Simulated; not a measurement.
# CO on a Na(110) slab cut from the Im-3m phase: a line through an energy map

How does the energy of CO on a Na(110) slab cut from the Im-3m phase (8 atoms of substrate and one adsorbate in a 2 × 2 cell) vary with height of the CO axis above the plane of Na5, at distance C9-O10 = 1.571 Å?

Program: an electronic-structure code. Level of theory: DFT PBE, scalar-relativistic, plane waves, PAW. These are calculated values, not measurements.

7 further runs of the same task are left out: 7 set aside as unsound or not needed.

## 1. The system as given

It takes space group P1 (No. 1, triclinic). Conventional cell: a = 7.267 Å, b = 7.267 Å, c = 20.967 Å, α = 90.00°, β = 90.00°, γ = 109.47°. Na (site symmetry 1) has 6 Na at 3.63 Å as nearest neighbours. Na (site symmetry 1) has 10 Na at 3.63 to 4.20 Å and 1 O at 4.13 Å as nearest neighbours. Na (site symmetry 1) has 1 C at 1.80 Å as nearest neighbours. Na (site symmetry 1) is surrounded by 1 C at 2.57 Å and 1 O at 2.81 Å. Na (site symmetry 1) is surrounded by 1 O at 2.02 Å. Na (site symmetry 1) is surrounded by 1 O at 3.53 Å and 6 Na at 3.63 Å. Only part of the 10 independent sites is listed.

As a file:

```cif
data_structure
_symmetry_space_group_name_H-M 'P 1'
_symmetry_Int_Tables_number 1
_cell_length_a 7.2665
_cell_length_b 7.2665
_cell_length_c 20.9665
_cell_angle_alpha 90.000
_cell_angle_beta 90.000
_cell_angle_gamma 109.471
_cell_volume 1043.76
loop_
_atom_site_label
_atom_site_type_symbol
_atom_site_fract_x
_atom_site_fract_y
_atom_site_fract_z
_atom_site_occupancy
Na1 Na 0.25000 0.25000 0.19078 1
Na2 Na 0.25000 0.75000 0.19078 1
Na3 Na 0.75000 0.25000 0.19078 1
Na4 Na 0.75000 0.75000 0.19078 1
Na5 Na 0.00000 0.00000 0.33227 1
Na6 Na 0.00000 0.50000 0.33227 1
Na7 Na 0.50000 0.00000 0.33227 1
Na8 Na 0.50000 0.50000 0.33227 1
C1 C 0.05857 0.83333 0.38569 1
O1 O 0.27477 0.83333 0.38569 1
```

This is the geometry of the first run shown, built on a cell relaxed beforehand with the same method.

## 2. Plan of the line

Atoms count from 1 in the order of the input.

CO lies flat over one site of a rigid substrate while its bond length and height are varied.

- distance C9-O10: 8 values from 1.040 to 3.040 Å
- height of the CO axis above the plane of Na5: 8 values from 0.80 to 3.60 Å

Nothing else is relaxed. Points are written as (first, second).

## 3. Grid point (1.571 Å, 1.12 Å)

The cell repeats along c, and a dipole correction in the vacuum removes the field between the copies.

File input.yaml:

```yaml
crystal:
  lattice:
    - [7.2665057608, 0.0, 0.0]
    - [-2.4221685869, 6.850927332, 0.0]
    - [0.0, 0.0, 20.9665385532]
  atoms:
    - { symbol: Na, position: [0.25, 0.25, 0.19078018] }
    - { symbol: Na, position: [0.25, 0.75, 0.19078018] }
    - { symbol: Na, position: [0.75, 0.25, 0.19078018] }
    - { symbol: Na, position: [0.75, 0.75, 0.19078018] }
    - { symbol: Na, position: [0.0, 0.0, 0.3322693699] }
    - { symbol: Na, position: [0.0, 0.5, 0.3322693699] }
    - { symbol: Na, position: [0.5, 0.0, 0.3322693699] }
    - { symbol: Na, position: [0.5, 0.5, 0.3322693699] }
    - { symbol: C, position: [0.0585679428, 0.8333333333, 0.3856878203] }
    - { symbol: O, position: [0.2747653906, 0.8333333333, 0.3856878203] }
basis:
  ecutwfc: 420
kpoints:
  mp_grid: { grid: [4, 4, 1] }
hamiltonian:
  xc: pbe
scf:
  occupations: { method: gaussian, width: 0.1 }
output:
  forces: true
  eigenvalues: true
efield:
  axis: 3
  dipole_correction: true
  ramp_width: 0.04
```

Run with:

```
> dft run input.yaml --threads 4 --pin off --max-ram 12288MiB --backend cpu --events-out ev --progress --plain --runs-dir out
```

What it wrote, cut to the lines that bear on the results:

```text
Warning: RAYON_NUM_THREADS=4 ignored (pool sized by the plan → 4); use --threads N
[...]
Pseudopotentials: kind: paw
Pseudopotential: Na, paw, valence charge 9, recommended cutoff 420 eV (normal), Na.paw
Pseudopotential: C, paw, valence charge 4, recommended cutoff 420 eV (normal), C.paw
Pseudopotential: O, paw, valence charge 6, recommended cutoff 420 eV (normal), O.paw
Functional definition: PBE
[...]
Crystal: 10 atoms, lattice volume = 1043.763 Å³
Basis set: ecut = 420 eV, 20359 PW (Γ), exchange–correlation on 100×100×288 points (8 copies of the dense FFT grid, shifted against one another)
Bands: 51, of which v1, the nominal top of the filled ones, is band 41 counted from 1 (40 counted from 0)
Symmetry: 1 space group operations
Space group: P1 (ITA 1), of the structure as read, at distance tolerance 1.0e-4 Å
k-points: 10 of 16 (time reversal used)
[...]
SCF iter   1: F=—  HF=-12702.777700 eV  |F-HF|=—  |Δ(HF+E_count)|=         —  Δρ=7.85e-3  dr2=8.87e-1  ethr=1.77e-3  p=-0.280 e·Å  D=-4.85e-2 V/Å  ΔV_dip=1.02 eV  dr2_dipole=5.26e-2  V_vac-E_F(+/−)=3.78/2.76 eV  ⟨swp⟩=13.4  Hψ=2739  notcnv=0
[...]
SCF iter  10: F=-12702.718376 eV  HF=-12702.718376 eV  |F-HF|=1.93e-7  |Δ(HF+E_count)|=   1.02e-6  Δρ=2.07e-6  dr2=4.60e-8  ethr=1.22e-10  p=-0.190 e·Å  D=-3.29e-2 V/Å  ΔV_dip=0.69 eV  dr2_dipole=8.82e-11  V_vac-E_F(+/−)=3.63/2.94 eV  ⟨swp⟩=17.0  Hψ=2306  notcnv=0
[...]
SCF converged after 10 iterations
Free energy (F): -12702.718376 eV
[...]
E sigma→0 (E₀):  -12702.697700 eV
Entropy (-TS):   -0.041352 eV (-4.135 meV/atom)
Fermi energy:    -1.650696 eV
Dipole field:    D = -0.032855 V/Å  (p = -0.189515 e·Å, saw-weighted, corrected)
Work function:   Φ+ = 3.6333 eV   Φ− = 2.9444 eV
Levels:          The Fermi level and band energies are counted from a zero that moves with the ramp; work functions are not
[...]
--- Forces (eV/Å), atoms counted from 1 ---
  atom   1  Na     0.02318996     0.02062545     0.01454262
  atom   2  Na     0.00051914     0.00226997    -0.03449876
  atom   3  Na    -0.02730181    -0.00236659     0.02836406
  atom   4  Na     0.00499603    -0.01558066     0.02155185
  atom   5  Na    -2.72529886     3.68582830    -3.62733574
  atom   6  Na     0.04401499     0.16681375     0.12063324
  atom   7  Na     0.58890592     0.63669417    -0.51070079
  atom   8  Na     0.02037301     0.06847087     0.02404875
[...]
--- Band table (eV; the first three rows and the last of 10) ---
[...]
```

Run time: 10 s. Hardware: 4 threads of Arm Neoverse V1, shared host; peak memory 1.5 GiB.

This gives work function 3.63 eV (top face), 2.94 eV (bottom face); dipole along +c -0.190 e·Å per cell.

## 4. The run at (1.571 Å, 1.44 Å)

input.yaml: that of step 3 with these lines changed.

```diff
@@ -14,4 +14,4 @@
     - { symbol: Na, position: [0.5, 0.5, 0.3322693699] }
-    - { symbol: C, position: [0.0585679428, 0.8333333333, 0.3856878203] }
-    - { symbol: O, position: [0.2747653906, 0.8333333333, 0.3856878203] }
+    - { symbol: C, position: [0.0585679428, 0.8333333333, 0.4009502347] }
+    - { symbol: O, position: [0.2747653906, 0.8333333333, 0.4009502347] }
 basis:
```

Run with:

```
> dft run input.yaml --threads 4 --pin off --max-ram 12288MiB --backend cpu --events-out ev --progress --plain --runs-dir out
```

What it wrote, cut to the lines that bear on the results:

```text
[...]
SCF converged after 11 iterations
Free energy (F): -12703.555407 eV
[...]
E sigma→0 (E₀):  -12703.530159 eV
Entropy (-TS):   -0.050496 eV (-5.050 meV/atom)
Fermi energy:    -1.764037 eV
Dipole field:    D = -0.044379 V/Å  (p = -0.255984 e·Å, saw-weighted, corrected)
Work function:   Φ+ = 3.9125 eV   Φ− = 2.9821 eV
Levels:          The Fermi level and band energies are counted from a zero that moves with the ramp; work functions are not
[...]
--- Forces (eV/Å), atoms counted from 1 ---
  atom   1  Na     0.01585065     0.02078671     0.01666492
  atom   2  Na     0.00760436    -0.00505836    -0.04343970
  atom   3  Na    -0.02046140     0.00096292     0.01758325
  atom   4  Na    -0.00285610    -0.01404276     0.01715838
  atom   5  Na    -1.09024174     1.43197325    -1.73669877
  atom   6  Na     0.00661339     0.21525542     0.21736924
  atom   7  Na    -0.01137987     0.08106851     0.02931213
  atom   8  Na     0.03316180     0.05395761     0.04925421
[...]
--- Band table (eV; the first three rows and the last of 10) ---
[...]
```

It took 11 s on 4 threads of Arm Neoverse V1, shared host; peak memory 1.5 GiB.

Read from this run: work function 3.91 eV (top face), 2.98 eV (bottom face); dipole along +c -0.256 e·Å per cell.

## 5. The run at (1.571 Å, 1.76 Å)

input.yaml: that of step 4 with these lines changed.

```diff
@@ -14,4 +14,4 @@
     - { symbol: Na, position: [0.5, 0.5, 0.3322693699] }
-    - { symbol: C, position: [0.0585679428, 0.8333333333, 0.4009502347] }
-    - { symbol: O, position: [0.2747653906, 0.8333333333, 0.4009502347] }
+    - { symbol: C, position: [0.0585679428, 0.8333333333, 0.4162126491] }
+    - { symbol: O, position: [0.2747653906, 0.8333333333, 0.4162126491] }
 basis:
```

Run with:

```
> dft run input.yaml --threads 4 --pin off --max-ram 12288MiB --backend cpu --events-out ev --progress --plain --runs-dir out
```

What it wrote, cut to the lines that bear on the results:

```text
Warning: RAYON_NUM_THREADS=4 ignored (pool sized by the plan → 4); use --threads N
[...]
[... 5 set-up lines as earlier in the session ...]
[...]
Crystal: 10 atoms, lattice volume = 1043.763 Å³
Basis set: ecut = 420 eV, 20359 PW (Γ), exchange–correlation on 100×100×288 points (8 copies of the dense FFT grid, shifted against one another)
Bands: 51, of which v1, the nominal top of the filled ones, is band 41 counted from 1 (40 counted from 0)
[... 2 set-up lines as earlier in the session ...]
k-points: 10 of 16 (time reversal used)
[...]
SCF converged after 11 iterations
Free energy (F): -12703.756094 eV
[...]
E sigma→0 (E₀):  -12703.731380 eV
Entropy (-TS):   -0.049427 eV (-4.943 meV/atom)
Fermi energy:    -1.855101 eV
Dipole field:    D = -0.054530 V/Å  (p = -0.314540 e·Å, saw-weighted, corrected)
Work function:   Φ+ = 4.1524 eV   Φ− = 3.0091 eV
Levels:          The Fermi level and band energies are counted from a zero that moves with the ramp; work functions are not
[...]
--- Forces (eV/Å), atoms counted from 1 ---
  atom   1  Na     0.00715697     0.01884893     0.01661707
  atom   2  Na     0.01169463    -0.00869966    -0.03455472
  atom   3  Na    -0.01159281     0.00071118     0.00752923
  atom   4  Na    -0.00731370    -0.00920508     0.01103985
  atom   5  Na    -0.34749163     0.42877675    -0.58240602
  atom   6  Na    -0.01090685     0.19733687     0.23717557
  atom   7  Na    -0.19181796    -0.09896260     0.29102080
  atom   8  Na     0.03553048     0.03654811     0.05597131
[...]
--- Band table (eV; the first three rows and the last of 10) ---
[...]
```

Run time: 10 s. Hardware: 4 threads of Arm Neoverse V1, shared host; peak memory 1.5 GiB.

Read from this run: work function 4.15 eV (top face), 3.01 eV (bottom face); dipole along +c -0.315 e·Å per cell.

## 6. Point (1.571 Å, 2.08 Å)

input.yaml: that of step 5 with these lines changed.

```diff
@@ -14,4 +14,4 @@
     - { symbol: Na, position: [0.5, 0.5, 0.3322693699] }
-    - { symbol: C, position: [0.0585679428, 0.8333333333, 0.4162126491] }
-    - { symbol: O, position: [0.2747653906, 0.8333333333, 0.4162126491] }
+    - { symbol: C, position: [0.0585679428, 0.8333333333, 0.4314750635] }
+    - { symbol: O, position: [0.2747653906, 0.8333333333, 0.4314750635] }
 basis:
```

Run with:

```
> dft run input.yaml --threads 4 --pin off --max-ram 12288MiB --backend cpu --events-out ev --progress --plain --runs-dir out
```

What it wrote, cut to the lines that bear on the results:

```text
Warning: RAYON_NUM_THREADS=4 ignored (pool sized by the plan → 4); use --threads N
[...]
[... 5 set-up lines as earlier in the session ...]
[...]
Crystal: 10 atoms, lattice volume = 1043.763 Å³
Basis set: ecut = 420 eV, 20359 PW (Γ), exchange–correlation on 100×100×288 points (8 copies of the dense FFT grid, shifted against one another)
Bands: 51, of which v1, the nominal top of the filled ones, is band 41 counted from 1 (40 counted from 0)
[... 2 set-up lines as earlier in the session ...]
k-points: 10 of 16 (time reversal used)
[...]
SCF converged after 11 iterations
Free energy (F): -12703.644329 eV
[...]
E sigma→0 (E₀):  -12703.622320 eV
Entropy (-TS):   -0.044019 eV (-4.402 meV/atom)
Fermi energy:    -1.908864 eV
Dipole field:    D = -0.062843 V/Å  (p = -0.362489 e·Å, saw-weighted, corrected)
Work function:   Φ+ = 4.3270 eV   Φ− = 3.0094 eV
Levels:          The Fermi level and band energies are counted from a zero that moves with the ramp; work functions are not
[...]
--- Forces (eV/Å), atoms counted from 1 ---
  atom   1  Na     0.00011552     0.01535950     0.01696907
  atom   2  Na     0.01185336    -0.00981417    -0.02314574
  atom   3  Na    -0.00395976    -0.00028003     0.00270068
  atom   4  Na    -0.00792803    -0.00434085     0.00539381
  atom   5  Na    -0.06875530     0.05594153    -0.03767302
  atom   6  Na    -0.01826270     0.15541526     0.21683464
  atom   7  Na    -0.19111809    -0.11695084     0.35314366
  atom   8  Na     0.03374313     0.02198389     0.05617057
[...]
--- Band table (eV; the first three rows and the last of 10) ---
[...]
```

Run time: 11 s. Hardware: 4 threads of Arm Neoverse V1, shared host; peak memory 1.5 GiB.

This gives work function 4.33 eV (top face), 3.01 eV (bottom face); dipole along +c -0.362 e·Å per cell.

## 7. Point (1.571 Å, 2.60 Å)

input.yaml: that of step 6 with these lines changed.

```diff
@@ -14,4 +14,4 @@
     - { symbol: Na, position: [0.5, 0.5, 0.3322693699] }
-    - { symbol: C, position: [0.0585679428, 0.8333333333, 0.4314750635] }
-    - { symbol: O, position: [0.2747653906, 0.8333333333, 0.4314750635] }
+    - { symbol: C, position: [0.0585679428, 0.8333333333, 0.4562764869] }
+    - { symbol: O, position: [0.2747653906, 0.8333333333, 0.4562764869] }
 basis:
```

Run with:

```
> dft run input.yaml --threads 4 --pin off --max-ram 12288MiB --backend cpu --events-out ev --progress --plain --runs-dir out
```

What it wrote, cut to the lines that bear on the results:

```text
[...]
SCF converged after 10 iterations
Free energy (F): -12703.285763 eV
[...]
E sigma→0 (E₀):  -12703.266706 eV
Entropy (-TS):   -0.038114 eV (-3.811 meV/atom)
Fermi energy:    -1.957061 eV
Dipole field:    D = -0.071628 V/Å  (p = -0.413167 e·Å, saw-weighted, corrected)
Work function:   Φ+ = 4.5047 eV   Φ− = 3.0029 eV
Levels:          The Fermi level and band energies are counted from a zero that moves with the ramp; work functions are not
[...]
--- Forces (eV/Å), atoms counted from 1 ---
  atom   1  Na    -0.00374609     0.00823377     0.01076361
  atom   2  Na     0.00702827    -0.00719512    -0.01395394
  atom   3  Na     0.00135777    -0.00007864    -0.00311454
  atom   4  Na    -0.00447216    -0.00071891    -0.00466564
  atom   5  Na     0.02404096    -0.06572402     0.20136982
  atom   6  Na    -0.02214286     0.08766125     0.16493734
  atom   7  Na    -0.10267123    -0.06267945     0.27381573
  atom   8  Na     0.02855385     0.00863129     0.05578999
[...]
--- Band table (eV; the first three rows and the last of 10) ---
[...]
```

Run time: 10 s. Hardware: 4 threads of Arm Neoverse V1, shared host; peak memory 1.5 GiB.

From the log: work function 4.50 eV (top face), 3.00 eV (bottom face); dipole along +c -0.413 e·Å per cell.

## 8. Grid point (1.571 Å, 3.00 Å)

input.yaml: that of step 7 with these lines changed.

```diff
@@ -14,4 +14,4 @@
     - { symbol: Na, position: [0.5, 0.5, 0.3322693699] }
-    - { symbol: C, position: [0.0585679428, 0.8333333333, 0.4562764869] }
-    - { symbol: O, position: [0.2747653906, 0.8333333333, 0.4562764869] }
+    - { symbol: C, position: [0.0585679428, 0.8333333333, 0.4753545049] }
+    - { symbol: O, position: [0.2747653906, 0.8333333333, 0.4753545049] }
 basis:
```

Run with:

```
> dft run input.yaml --threads 4 --pin off --max-ram 12288MiB --backend cpu --events-out ev --progress --plain --runs-dir out
```

What it wrote, cut to the lines that bear on the results:

```text
[...]
SCF converged after 9 iterations
Free energy (F): -12703.039637 eV
[...]
E sigma→0 (E₀):  -12703.021225 eV
Entropy (-TS):   -0.036824 eV (-3.682 meV/atom)
Fermi energy:    -1.977944 eV
Dipole field:    D = -0.075677 V/Å  (p = -0.436520 e·Å, saw-weighted, corrected)
Work function:   Φ+ = 4.5844 eV   Φ− = 2.9977 eV
Levels:          The Fermi level and band energies are counted from a zero that moves with the ramp; work functions are not
[...]
--- Forces (eV/Å), atoms counted from 1 ---
  atom   1  Na    -0.00373695     0.00378407     0.00220158
  atom   2  Na     0.00287841    -0.00449516    -0.01063618
  atom   3  Na     0.00233082     0.00066978    -0.00705386
  atom   4  Na    -0.00137272     0.00009707    -0.01135318
  atom   5  Na     0.02073988    -0.05450523     0.19100553
  atom   6  Na    -0.01841480     0.05254434     0.12808946
  atom   7  Na    -0.05231575    -0.03071816     0.19213404
  atom   8  Na     0.02145278     0.00522475     0.05401078
[...]
--- Band table (eV; the first three rows and the last of 10) ---
[...]
```

It took 9.6 s on 4 threads of Arm Neoverse V1, shared host; peak memory 1.5 GiB.

This gives work function 4.58 eV (top face), 3.00 eV (bottom face); dipole along +c -0.437 e·Å per cell.

## 9. The run at (1.571 Å, 3.60 Å)

input.yaml: that of step 8 with these lines changed.

```diff
@@ -14,4 +14,4 @@
     - { symbol: Na, position: [0.5, 0.5, 0.3322693699] }
-    - { symbol: C, position: [0.0585679428, 0.8333333333, 0.4753545049] }
-    - { symbol: O, position: [0.2747653906, 0.8333333333, 0.4753545049] }
+    - { symbol: C, position: [0.0585679428, 0.8333333333, 0.5039715319] }
+    - { symbol: O, position: [0.2747653906, 0.8333333333, 0.5039715319] }
 basis:
```

Run with:

```
> dft run input.yaml --threads 4 --pin off --max-ram 12288MiB --backend cpu --events-out ev --progress --plain --runs-dir out
```

What it wrote, cut to the lines that bear on the results:

```text
Warning: RAYON_NUM_THREADS=4 ignored (pool sized by the plan → 4); use --threads N
[...]
[... 5 set-up lines as earlier in the session ...]
[...]
Crystal: 10 atoms, lattice volume = 1043.763 Å³
Basis set: ecut = 420 eV, 20359 PW (Γ), exchange–correlation on 100×100×288 points (8 copies of the dense FFT grid, shifted against one another)
Bands: 51, of which v1, the nominal top of the filled ones, is band 41 counted from 1 (40 counted from 0)
[... 2 set-up lines as earlier in the session ...]
k-points: 10 of 16 (time reversal used)
[...]
SCF converged after 9 iterations
Free energy (F): -12702.782510 eV
[...]
E sigma→0 (E₀):  -12702.763105 eV
Entropy (-TS):   -0.038808 eV (-3.881 meV/atom)
Fermi energy:    -1.993335 eV
Dipole field:    D = -0.079856 V/Å  (p = -0.460626 e·Å, saw-weighted, corrected)
Work function:   Φ+ = 4.6566 eV   Φ− = 2.9822 eV
Levels:          The Fermi level and band energies are counted from a zero that moves with the ramp; work functions are not
[...]
--- Forces (eV/Å), atoms counted from 1 ---
  atom   1  Na    -0.00265011     0.00076723    -0.00593968
  atom   2  Na    -0.00004603    -0.00206421    -0.00981128
  atom   3  Na     0.00207899     0.00096505    -0.01001568
  atom   4  Na     0.00065354     0.00033478    -0.01484553
  atom   5  Na     0.00920890    -0.02613254     0.12541725
  atom   6  Na    -0.01032539     0.02285695     0.08526099
  atom   7  Na    -0.01811954    -0.00964791     0.11205842
  atom   8  Na     0.01143056     0.00258082     0.04821435
[...]
--- Band table (eV; the first three rows and the last of 10) ---
[...]
```

It took 9.2 s on 4 threads of Arm Neoverse V1, shared host; peak memory 1.5 GiB.

Read from this run: work function 4.66 eV (top face), 2.98 eV (bottom face); dipole along +c -0.461 e·Å per cell.

## 10. What came out

```
height of the CO axis above the plane of Na5 (Å)  step  energy (eV)  slope (eV per Å)
                                            1.12     3          1.0             −3.96
                                            1.44     4         0.20             −1.43
                                            1.76     5          0.0              0.00
                                            2.08     6         0.11              0.59
                                            2.60     7         0.47              0.68
                                            3.00     8          0.7              0.54
                                            3.60     9          1.0              0.33
```

Energies count from the lowest point of the line. Slopes come from the forces (and the stress, where the cell changes), not from differences of energies.

In words: The lowest point of the line is at 1.76 Å. The highest point computed, at 1.12 Å, lies 1.0 eV above the lowest. This is one cut through a surface in two coordinates; the map's lowest point lies off it. The runs have no spin polarisation; an open-shell atom or a torn bond's fragment regains its moment more than about 2.3 Å from its partners, so points where that holds lie too high, by up to some tenths of an eV; an intact closed-shell molecule is not affected. Spin polarisation is off in the runs that give these values; a magnetic solution could lie lower.
